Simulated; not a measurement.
# H3IOSSi: one molecule under many settings

Aim: run H3IOSSi under a spread of inputs, and see what each costs and gives.

Program: an electronic-structure code, Gaussian basis. Level of theory: the settings change from run to run. These are calculated values, not measurements.

### Step 1. The geometry

An earlier PBE0-D4 in a triple-zeta def2 set relaxation fixed the geometry. I takes a core potential in def2 sets; no spin-orbit term is included.

SMILES `O[SiH](S)I`, 7 atoms, charge 0, spin multiplicity 1.

Atoms are counted from 1 here; the program's logs count them from 0.

Bond lengths: O1–Si2 1.630 Å, O1–H5 0.960 Å, Si2–S3 2.129 Å, Si2–I4 2.448 Å, Si2–H6 1.473 Å, S3–H7 1.343 Å. Angles: Si2–O1–H5 117.9°, O1–Si2–S3 108.5°, O1–Si2–I4 112.5°, O1–Si2–H6 105.6°, S3–Si2–I4 109.1°, S3–Si2–H6 113.9°, I4–Si2–H6 107.2°, Si2–S3–H7 94.2°.

Coordinates:

```xyz
7

O     0.34207    1.64909   -0.24028
Si    0.25916    0.12439    0.33125
S     0.48903   -1.22401   -1.30081
I    -1.86234   -0.33959    1.46139
H    -0.27769    1.90495   -0.92707
H     1.32417    0.02380    1.34439
H    -0.21319   -2.20674   -0.71457
```

### Step 2. PBE-QIDH/def2-TZVPP

Set apart from the defaults: the search for lower states set to light.

File in.yaml:

```yaml
crystal:
  periodic: [false, false, false]
  atoms:
    - {symbol: O, position_ang: [0.342070, 1.649093, -0.240278]}
    - {symbol: Si, position_ang: [0.259155, 0.124387, 0.331246]}
    - {symbol: S, position_ang: [0.489026, -1.224007, -1.300808]}
    - {symbol: I, position_ang: [-1.862344, -0.339587, 1.461389]}
    - {symbol: H, position_ang: [-0.277685, 1.904951, -0.927072]}
    - {symbol: H, position_ang: [1.324173, 0.023802, 1.344391]}
    - {symbol: H, position_ang: [-0.213195, -2.206741, -0.714567]}
basis:
  gaussian: {orbitals: def2-TZVPP}
hamiltonian: {xc: {name: PBE-QIDH}}
scf: {lower_state_search: light}
```

Command:

```sh
> dft run in.yaml --threads 4 --pin off --events-out ev --progress --plain --max-ram 10444MiB
```

Log:

```text
Functional definition: PBE-QIDH
  name "PBE-QIDH"
  cite "Brémond, Sancho-García, Pérez-Jiménez & Adamo, J. Chem. Phys. 141, 031101 (2014) doi:10.1063/1.4890314"
  cite "Perdew, Burke & Ernzerhof, Phys. Rev. Lett. 77, 3865 (1996) doi:10.1103/PhysRevLett.77.3865"
  parameter a = 3^(-1/3)
  parameter c = 1/3
  exchange = (1 - a)*pbe_x + a*exact_x
  correlation = (1 - c)*pbe_c + c*(mp2_os + mp2_ss)
1396 factors; integrals over basis functions are off by at most 8.5e-4 eV
mean field evaluation 1: about -28883.5548 eV, gradient 4.1e1 eV
mean field evaluation 2: about -28883.7169 eV, gradient 4.1e1 eV
mean field evaluation 4: about -28886.5992 eV, gradient 2.7e0 eV
mean field evaluation 8: about -28886.6291 eV, gradient 1.7e-1 eV
mean field evaluation 16: about -28886.6293 eV, gradient 1.6e-4 eV
mean field -28886.62928430 eV, -1061.5640461373 hartree, gradient 3.7e-6 eV, S^2 0.000000; 0 other end points of the search recorded, 0 dependent functions left out
15 core orbitals not correlated: weight in the atoms' cores, before any rotation towards them, 1.000 or more for the frozen orbitals, at most 0.000 for the correlated occupied ones
reference -28886.62929553 eV, -1061.5640465503 hartree; 18, 18 occupied and 174, 174 virtual orbitals, 1396 factors
second order -31.27675531 eV of doubles, -0.00000000 eV of singles
Total energy: -28897.05488064 eV, -1061.9471797361 hartree
```

Wall time 3 s (4 threads of Intel Xeon Platinum 8488C, shared host); peak memory 0.54 GiB.

### Step 3. wB97M-V/STO-3G

Options: a grid of angular degree 11, high accuracy.

Edit in.yaml of step 2 so:

```diff
@@ -11,4 +11,4 @@
 basis:
-  gaussian: {orbitals: def2-TZVPP}
-hamiltonian: {xc: {name: PBE-QIDH}}
-scf: {lower_state_search: light}
+  gaussian: {orbitals: STO-3G, final_grid: {core_spheres: 5, valence_spheres: 4, degree: 11}}
+hamiltonian: {xc: {name: wB97M-V}}
+accuracy: high
```

The command is unchanged.

Log (excerpt; [...] marks lines left out):

```text
Functional definition: wB97M-V
  name "wB97M-V"
  cite "Mardirossian & Head-Gordon, J. Chem. Phys. 144, 214110 (2016) doi:10.1063/1.4952647"
  cite "Becke, J. Chem. Phys. 107, 8554 (1997) doi:10.1063/1.475007"
  cite "Vydrov & Van Voorhis, J. Chem. Phys. 133, 244103 (2010) doi:10.1063/1.3521275"
  # Of w^i u^j: cxij and so on, Table III.
[...]
  gx(w, u) = 1 - cx + cx01*u + cx10*w
  gss(w, u) = css00 + css04*u^4 + css10*w + css20*w^2 + css43*w^4*u^3
  gos(w, u) = cos00 + cos10*w + (cos20 + cos21*u)*w^2 + (cos60 + cos61*u)*w^6
[...]
      + integral(e_c_pw_mod_opposite_spin*gos(b97_w_opposite, b97_u_opposite)) + vv10(b, c)
890 factors; integrals over basis functions are off by at most 1.4e-8 eV
229 factors; integrals over basis functions are off by at most 1.1e-9 eV
[...]
mean field -207050.65024409 eV, -7608.9710524989 hartree, gradient 6.6e-8 eV, S^2 0.000000; 0 other end points of the search recorded, 0 dependent functions left out
reference -207050.65024539 eV, -7608.9710525467 hartree; 47, 47 occupied and 6, 6 virtual orbitals, 890 factors
Total energy: -207050.65024539 eV, -7608.9710525467 hartree
```

It took 4.6 s on 4 threads of Intel Xeon Platinum 8488C, shared host.

### Step 4. HF/ANO-RCC-VTZP

Set apart from the defaults: multiplicity 3, a point charge of -1.00 e beside it.

Edit in.yaml of step 3 so:

```diff
@@ -11,4 +11,5 @@
 basis:
-  gaussian: {orbitals: STO-3G, final_grid: {core_spheres: 5, valence_spheres: 4, degree: 11}}
-hamiltonian: {xc: {name: wB97M-V}}
-accuracy: high
+  gaussian: {orbitals: ANO-RCC-VTZP, point_charges: [{charge: -1.00, position_ang: [5.909, 0.671, -0.644]}]}
+magnetization: {spin_polarized: true, initial_magnetization: 2}
+hamiltonian: {xc: {name: HF}}
+output: {forces: true}
```

The command is unchanged.

Log (excerpt; [...] marks lines left out):

```text
Functional definition: HF
  name "HF"
  cite "Fock, Z. Phys. 61, 126 (1930) doi:10.1007/BF01340294"
  parent pbe
[...]
1411 factors; integrals over basis functions are off by at most 9.6e-4 eV
[...]
mean field -214357.43699969 eV, -7877.4905130494 hartree, gradient 1.4e-5 eV, S^2 2.025382; 3 other end points of the search recorded, 0 dependent functions left out
[...]
reference -214357.43699969 eV, -7877.4905130494 hartree; 48, 46 occupied and 160, 162 virtual orbitals, 1411 factors
Total energy: -214357.43699969 eV, -7877.4905130494 hartree
Relativity: scalar
Atom 0 at     0.342070     1.649093    -0.240278 Å, force    -1.220615    -0.331557    -0.686923 eV/Å
Atom 1 at     0.259155     0.124387     0.331246 Å, force     1.004402     1.705741     1.013305 eV/Å
Atom 2 at     0.489026    -1.224007    -1.300808 Å, force     2.476634     2.129724    -2.758716 eV/Å
Atom 3 at    -1.862344    -0.339587     1.461389 Å, force    -0.701994    -0.077174     0.238979 eV/Å
Atom 4 at    -0.277685     1.904951    -0.927072 Å, force     0.789780    -0.136662     0.765891 eV/Å
Atom 5 at     1.324173     0.023802     1.344391 Å, force    -0.076830    -0.225116    -0.374112 eV/Å
Atom 6 at    -0.213195    -2.206741    -0.714567 Å, force    -2.218469    -3.028139     1.798147 eV/Å
Dipole moment:     0.478062     0.190884    -0.426194 e Å
```

Run time: 52 s. Hardware: 4 threads of Intel Xeon Platinum 8488C, shared host; peak memory 1.1 GiB.

Largest force 4.276 eV/Å, dipole 3.21 D, ⟨S²⟩ 2.025.

### Step 5. CCSD/ANO-RCC-VTZP

Options: high accuracy.

Edit in.yaml of step 4 so:

```diff
@@ -11,5 +11,5 @@
 basis:
-  gaussian: {orbitals: ANO-RCC-VTZP, point_charges: [{charge: -1.00, position_ang: [5.909, 0.671, -0.644]}]}
-magnetization: {spin_polarized: true, initial_magnetization: 2}
+  gaussian: {orbitals: ANO-RCC-VTZP}
 hamiltonian: {xc: {name: HF}}
-output: {forces: true}
+correlation: {method: ccsd}
+accuracy: high
```

Launched as before.

Log (excerpt; [...] marks lines left out):

```text
Functional definition: HF
  name "HF"
  cite "Fock, Z. Phys. 61, 126 (1930) doi:10.1007/BF01340294"
  parent pbe
[...]
3764 factors; integrals over basis functions are off by at most 5.4e-9 eV
[...]
mean field -214362.60912822 eV, -7877.6805852670 hartree, gradient 2.8e-8 eV, S^2 0.000000; 0 other end points of the search recorded, 0 dependent functions left out
29 core orbitals not correlated: weight in the atoms' cores, before any rotation towards them, 1.000 or more for the frozen orbitals, at most 0.000 for the correlated occupied ones
reference -214362.60912822 eV, -7877.6805852670 hartree; 18, 18 occupied and 161, 161 virtual orbitals, 3764 factors
second order -31.32946973 eV of doubles, -0.00000000 eV of singles
cycle   1  -30.13888983 eV  change     1.2e0 eV  update   1.1e-1
[...]
cycle  21  -30.96378985 eV  change   5.2e-10 eV  update   2.8e-9
Total energy: -214393.57291807 eV, -7878.8184835559 hartree
Relativity: scalar
```

Run time: 99 s. Hardware: 4 threads of Intel Xeon Platinum 8488C, shared host; peak memory 5.6 GiB.

T1 0.011.

### Step 6. PBE/def2-TZVPP

Edit in.yaml of step 5 so:

```diff
@@ -11,5 +11,4 @@
 basis:
-  gaussian: {orbitals: ANO-RCC-VTZP}
-hamiltonian: {xc: {name: HF}}
-correlation: {method: ccsd}
-accuracy: high
+  gaussian: {orbitals: def2-TZVPP}
+hamiltonian: {xc: {name: PBE}}
+output: {forces: true}
```

The command is unchanged.

Log (excerpt; [...] marks lines left out):

```text
Functional definition: PBE
  name "PBE"
  cite "Perdew, Burke & Ernzerhof, Phys. Rev. Lett. 77, 3865 (1996) doi:10.1103/PhysRevLett.77.3865"
  parent pbe
[...]
1267 factors; their error is unknown
[...]
mean field -28903.62459837 eV, -1062.1886124096 hartree, gradient 3.2e-5 eV, S^2 0.000000; 0 other end points of the search recorded, 0 dependent functions left out
[...]
reference -28903.62463537 eV, -1062.1886137696 hartree; 33, 33 occupied and 174, 174 virtual orbitals, 1267 factors
Total energy: -28903.62463537 eV, -1062.1886137696 hartree
Atom 0 at     0.342070     1.649093    -0.240278 Å, force     0.366836     0.444117     0.131923 eV/Å
Atom 1 at     0.259155     0.124387     0.331246 Å, force    -0.046503    -0.339644     0.149241 eV/Å
Atom 2 at     0.489026    -1.224007    -1.300808 Å, force     0.191119    -0.005193    -0.342780 eV/Å
Atom 3 at    -1.862344    -0.339587     1.461389 Å, force    -0.237938    -0.053504     0.155488 eV/Å
Atom 4 at    -0.277685     1.904951    -0.927072 Å, force    -0.285033     0.118426    -0.319650 eV/Å
Atom 5 at     1.324173     0.023802     1.344391 Å, force     0.141653     0.019825     0.117452 eV/Å
Atom 6 at    -0.213195    -2.206741    -0.714567 Å, force    -0.130134    -0.184027     0.108326 eV/Å
Dipole moment:    -0.092664    -0.014100    -0.152869 e Å
```

Run time: 1.4 s. Hardware: 4 threads of Intel Xeon Platinum 8488C, shared host.

Largest force 0.591 eV/Å, dipole 0.86 D.

### Step 7. revPBE/def2-SVP

Set apart from the defaults: atoms shaken by 0.08 Å, finite nuclei.

File in.yaml:

```yaml
crystal:
  periodic: [false, false, false]
  atoms:
    - {symbol: O, position_ang: [0.652264, 1.607590, -0.366950]}
    - {symbol: Si, position_ang: [0.279238, 0.183385, 0.416697]}
    - {symbol: S, position_ang: [0.437277, -1.251952, -1.293650]}
    - {symbol: I, position_ang: [-1.810105, -0.356217, 1.334084]}
    - {symbol: H, position_ang: [-0.330104, 1.789280, -0.934375]}
    - {symbol: H, position_ang: [1.325003, 0.159879, 1.273002]}
    - {symbol: H, position_ang: [-0.180269, -2.222184, -0.780167]}
basis:
  gaussian: {orbitals: def2-SVP, nuclear_model: gaussian}
hamiltonian: {xc: {name: revPBE}}
output: {forces: true}
```

Launched as before.

Log (excerpt; [...] marks lines left out):

```text
Functional definition: revPBE
  name "revPBE"
  cite "Zhang & Yang, Phys. Rev. Lett. 80, 890 (1998) doi:10.1103/PhysRevLett.80.890"
  cite "Perdew, Burke & Ernzerhof, Phys. Rev. Lett. 77, 3865 (1996) doi:10.1103/PhysRevLett.77.3865"
[...]
1034 factors; their error is unknown
[...]
mean field -28900.61440739 eV, -1062.0779899316 hartree, gradient 4.5e-5 eV, S^2 0.000000; 0 other end points of the search recorded, 0 dependent functions left out
[...]
reference -28900.61444422 eV, -1062.0779912850 hartree; 33, 33 occupied and 58, 58 virtual orbitals, 1034 factors
Total energy: -28900.61444422 eV, -1062.0779912850 hartree
Atom 0 at     0.652264     1.607590    -0.366950 Å, force    -4.786434     1.504245    -2.257952 eV/Å
Atom 1 at     0.279238     0.183385     0.416697 Å, force    -0.201959    -0.985208    -3.628041 eV/Å
Atom 2 at     0.437277    -1.251952    -1.293650 Å, force     1.795326     2.814158    -0.925197 eV/Å
Atom 3 at    -1.810105    -0.356217     1.334084 Å, force    -1.631662    -0.005858     1.025001 eV/Å
Atom 4 at    -0.330104     1.789280    -0.934375 Å, force     4.041781    -0.345832     1.831589 eV/Å
Atom 5 at     1.325003     0.159879     1.273002 Å, force     2.442930    -0.455546     2.567381 eV/Å
Atom 6 at    -0.180269    -2.222184    -0.780167 Å, force    -1.659981    -2.525958     1.387219 eV/Å
Dipole moment:    -0.353432     0.006798     0.165384 e Å
```

It took 0.6 s on 4 threads of Intel Xeon Platinum 8488C, shared host.

Largest force 5.502 eV/Å, dipole 1.87 D.

### Step 8. wB97X-V/def2-SVPD

This run has charge -1, multiplicity 2, coordinates scaled by 0.92, relativity set to scalar.

File in.yaml:

```yaml
crystal:
  periodic: [false, false, false]
  atoms:
    - {symbol: O, position_ang: [0.314704, 1.517166, -0.221056]}
    - {symbol: Si, position_ang: [0.238422, 0.114436, 0.304746]}
    - {symbol: S, position_ang: [0.449904, -1.126086, -1.196743]}
    - {symbol: I, position_ang: [-1.713357, -0.312420, 1.344478]}
    - {symbol: H, position_ang: [-0.255470, 1.752555, -0.852907]}
    - {symbol: H, position_ang: [1.218239, 0.021898, 1.236839]}
    - {symbol: H, position_ang: [-0.196140, -2.030202, -0.657401]}
basis:
  gaussian: {orbitals: def2-SVPD}
total_charge: -1
magnetization: {spin_polarized: true, initial_magnetization: 1}
hamiltonian: {xc: {name: wB97X-V}, pseudopotentials: {relativity: scalar}}
```

Same command.

Log (excerpt; [...] marks lines left out):

```text
Functional definition: wB97X-V
  name "wB97X-V"
  cite "Mardirossian & Head-Gordon, Phys. Chem. Chem. Phys. 16, 9904 (2014) doi:10.1039/C3CP54374A"
  cite "Becke, J. Chem. Phys. 107, 8554 (1997) doi:10.1063/1.475007"
  cite "Vydrov & Van Voorhis, J. Chem. Phys. 133, 244103 (2010) doi:10.1063/1.3521275"
[...]
      + integral(e_c_pw_opposite_spin*poly(b97_u_opposite, cos0, cos1)) + vv10(b, c)
1378 factors; integrals over basis functions are off by at most 7.8e-4 eV
498 factors; integrals over basis functions are off by at most 3.0e-5 eV
[...]
a density is far from that of the atoms, so the factors are made again for it
1402 factors; integrals over basis functions are off by at most 1.0e-3 eV
500 factors; integrals over basis functions are off by at most 2.1e-5 eV
mean field -28941.01157496 eV, -1063.5625584574 hartree, gradient 2.5e-5 eV, S^2 0.750515; 0 other end points of the search recorded, 0 dependent functions left out
reference -28941.01157774 eV, -1063.5625585598 hartree; 34, 33 occupied and 99, 100 virtual orbitals, 1402 factors
Total energy: -28941.01157774 eV, -1063.5625585598 hartree
Relativity: scalar
```

Wall time 24 s (4 threads of Intel Xeon Platinum 8488C, shared host); peak memory 0.83 GiB.

⟨S²⟩ 0.751.

### Step 9. r2SCAN50/x2c-TZVPPall

This run has a grid of angular degree 11, finite nuclei, the search for lower states set to light.

File in.yaml:

```yaml
crystal:
  periodic: [false, false, false]
  atoms:
    - {symbol: O, position_ang: [0.342070, 1.649093, -0.240278]}
    - {symbol: Si, position_ang: [0.259155, 0.124387, 0.331246]}
    - {symbol: S, position_ang: [0.489026, -1.224007, -1.300808]}
    - {symbol: I, position_ang: [-1.862344, -0.339587, 1.461389]}
    - {symbol: H, position_ang: [-0.277685, 1.904951, -0.927072]}
    - {symbol: H, position_ang: [1.324173, 0.023802, 1.344391]}
    - {symbol: H, position_ang: [-0.213195, -2.206741, -0.714567]}
basis:
  gaussian: {orbitals: x2c-TZVPPall, final_grid: {core_spheres: 5, valence_spheres: 4, degree: 11}, nuclear_model: gaussian}
hamiltonian: {xc: {name: r2SCAN50}}
scf: {lower_state_search: light}
output: {forces: true}
```

Launched as before.

Log (excerpt; [...] marks lines left out):

```text
Functional definition: r2SCAN50
  name "r2SCAN50"
  cite "Bursch, Neugebauer, Ehlert & Grimme, J. Chem. Phys. 156, 134105 (2022) doi:10.1063/5.0086040"
  cite "Furness, Kaplan, Ning, Perdew & Sun, J. Phys. Chem. Lett. 11, 8208 (2020) doi:10.1021/acs.jpclett.0c02405"
  cite "Furness, Kaplan, Ning, Perdew & Sun, J. Phys. Chem. Lett. 11, 9248 (2020) doi:10.1021/acs.jpclett.0c03077"
  parent r2scan
[...]
1675 factors; their error is unknown
[...]
mean field -214482.35060504 eV, -7882.0810033766 hartree, gradient 3.4e-5 eV, S^2 0.000000; 0 other end points of the search recorded, 0 dependent functions left out
[...]
reference -214482.35060888 eV, -7882.0810035175 hartree; 47, 47 occupied and 170, 170 virtual orbitals, 1675 factors
Total energy: -214482.35060888 eV, -7882.0810035175 hartree
Relativity: scalar
Atom 0 at     0.342070     1.649093    -0.240278 Å, force    -0.468456    -0.462256    -0.243614 eV/Å
Atom 1 at     0.259155     0.124387     0.331246 Å, force     0.051829     0.430075    -0.178554 eV/Å
Atom 2 at     0.489026    -1.224007    -1.300808 Å, force    -0.168546    -0.122447     0.300101 eV/Å
Atom 3 at    -1.862344    -0.339587     1.461389 Å, force     0.203049     0.026278    -0.077463 eV/Å
Atom 4 at    -0.277685     1.904951    -0.927072 Å, force     0.445522    -0.146377     0.494442 eV/Å
Atom 5 at     1.324173     0.023802     1.344391 Å, force    -0.234489     0.006662    -0.189813 eV/Å
Atom 6 at    -0.213195    -2.206741    -0.714567 Å, force     0.171090     0.268065    -0.105098 eV/Å
Dipole moment:    -0.090237    -0.035385    -0.148004 e Å
```

Wall time 3.5 s (4 threads of Intel Xeon Platinum 8488C, shared host); peak memory 0.8 GiB.

Largest force 0.702 eV/Å, dipole 0.85 D.

### Step 10. SVWN5/def2-mTZVPP

Set apart from the defaults: a grid of angular degree 23.

Edit in.yaml of step 9 so:

```diff
@@ -11,5 +11,4 @@
 basis:
-  gaussian: {orbitals: x2c-TZVPPall, final_grid: {core_spheres: 5, valence_spheres: 4, degree: 11}, nuclear_model: gaussian}
-hamiltonian: {xc: {name: r2SCAN50}}
-scf: {lower_state_search: light}
+  gaussian: {orbitals: def2-mTZVPP, final_grid: {core_spheres: 8, valence_spheres: 7, degree: 23}}
+hamiltonian: {xc: {name: SVWN5}}
 output: {forces: true}
```

The command is unchanged.

Log (excerpt; [...] marks lines left out):

```text
Functional definition: SVWN5
  name "SVWN5"
  cite "Dirac, Proc. Camb. Phil. Soc. 26, 376 (1930) doi:10.1017/S0305004100016108"
  cite "Slater, Phys. Rev. 81, 385 (1951) doi:10.1103/PhysRev.81.385"
  cite "Vosko, Wilk & Nusair, Can. J. Phys. 58, 1200 (1980) doi:10.1139/p80-159"
[...]
1130 factors; their error is unknown
[...]
mean field -28817.29301593 eV, -1059.0159852727 hartree, gradient 1.9e-5 eV, S^2 0.000000; 0 other end points of the search recorded, 0 dependent functions left out
[...]
reference -28817.29304839 eV, -1059.0159864656 hartree; 33, 33 occupied and 96, 96 virtual orbitals, 1130 factors
Total energy: -28817.29304839 eV, -1059.0159864656 hartree
Atom 0 at     0.342070     1.649093    -0.240278 Å, force     0.470460    -0.109269     0.457444 eV/Å
Atom 1 at     0.259155     0.124387     0.331246 Å, force    -0.087550    -0.130660    -0.030308 eV/Å
Atom 2 at     0.489026    -1.224007    -1.300808 Å, force     0.231715     0.332399    -0.228526 eV/Å
Atom 3 at    -1.862344    -0.339587     1.461389 Å, force    -0.026793    -0.020221     0.006886 eV/Å
Atom 4 at    -0.277685     1.904951    -0.927072 Å, force    -0.460962     0.214992    -0.529438 eV/Å
Atom 5 at     1.324173     0.023802     1.344391 Å, force     0.121883     0.021878     0.119906 eV/Å
Atom 6 at    -0.213195    -2.206741    -0.714567 Å, force    -0.248752    -0.309120     0.204036 eV/Å
Dipole moment:    -0.077497    -0.020985    -0.143280 e Å
```

It took 0.45 s on 4 threads of Intel Xeon Platinum 8488C, shared host.

Largest force 0.734 eV/Å, dipole 0.79 D.

### Step 11. All runs side by side

| level | charge | multiplicity | geometry | functions | energy (eV) | time |
| --- | --- | --- | --- | --- | --- | --- |
| PBE-QIDH/def2-TZVPP | 0 | 1 | relaxed | 207 | -28897.055 | 3 s |
| wB97M-V/STO-3G | 0 | 1 | relaxed | 53 | -207050.650 | 4.6 s |
| HF/ANO-RCC-VTZP | 0 | 3 | relaxed, point charge | 208 | -214357.437 | 52 s |
| CCSD/ANO-RCC-VTZP | 0 | 1 | relaxed | 208 | -214393.573 | 99 s |
| PBE/def2-TZVPP | 0 | 1 | relaxed | 207 | -28903.625 | 1.4 s |
| revPBE/def2-SVP | 0 | 1 | shaken | 91 | -28900.614 | 0.6 s |
| wB97X-V/def2-SVPD | -1 | 2 | scaled | 133 | -28941.012 | 24 s |
| r2SCAN50/x2c-TZVPPall | 0 | 1 | relaxed | 217 | -214482.351 | 3.5 s |
| SVWN5/def2-mTZVPP | 0 | 1 | relaxed | 129 | -28817.293 | 0.45 s |

### Step 12. Summary of results

```
                                         quantity                      value
                                             runs                          9
                                         quickest  SVWN5/def2-mTZVPP, 0.45 s
                                          slowest    CCSD/ANO-RCC-VTZP, 99 s
spread of total energies, same state and geometry                185665.1 eV
                  dipole, same state and geometry             0.79 to 0.86 D
```

What this shows: CCSD/ANO-RCC-VTZP took 219 times as long as SVWN5/def2-mTZVPP. The jobs differ in tasks and options as well as level. The totals spread over 185665 eV; they can't be compared across methods or bases. Some of these runs are scalar-relativistic and others not, which shifts the totals of all-electron atoms past neon by several eV an atom and more; core potentials, where a basis has them, take the core out of the total altogether. At the PBE0-D4/def2-TZVP geometry and in the same state, the sound runs without point charges leave forces up to 0.73 eV/Å (SVWN5/def2-mTZVPP), against 5.5 eV/Å where the atoms were moved. At that geometry and state the dipole changes by 9 % between the lowest and highest value.
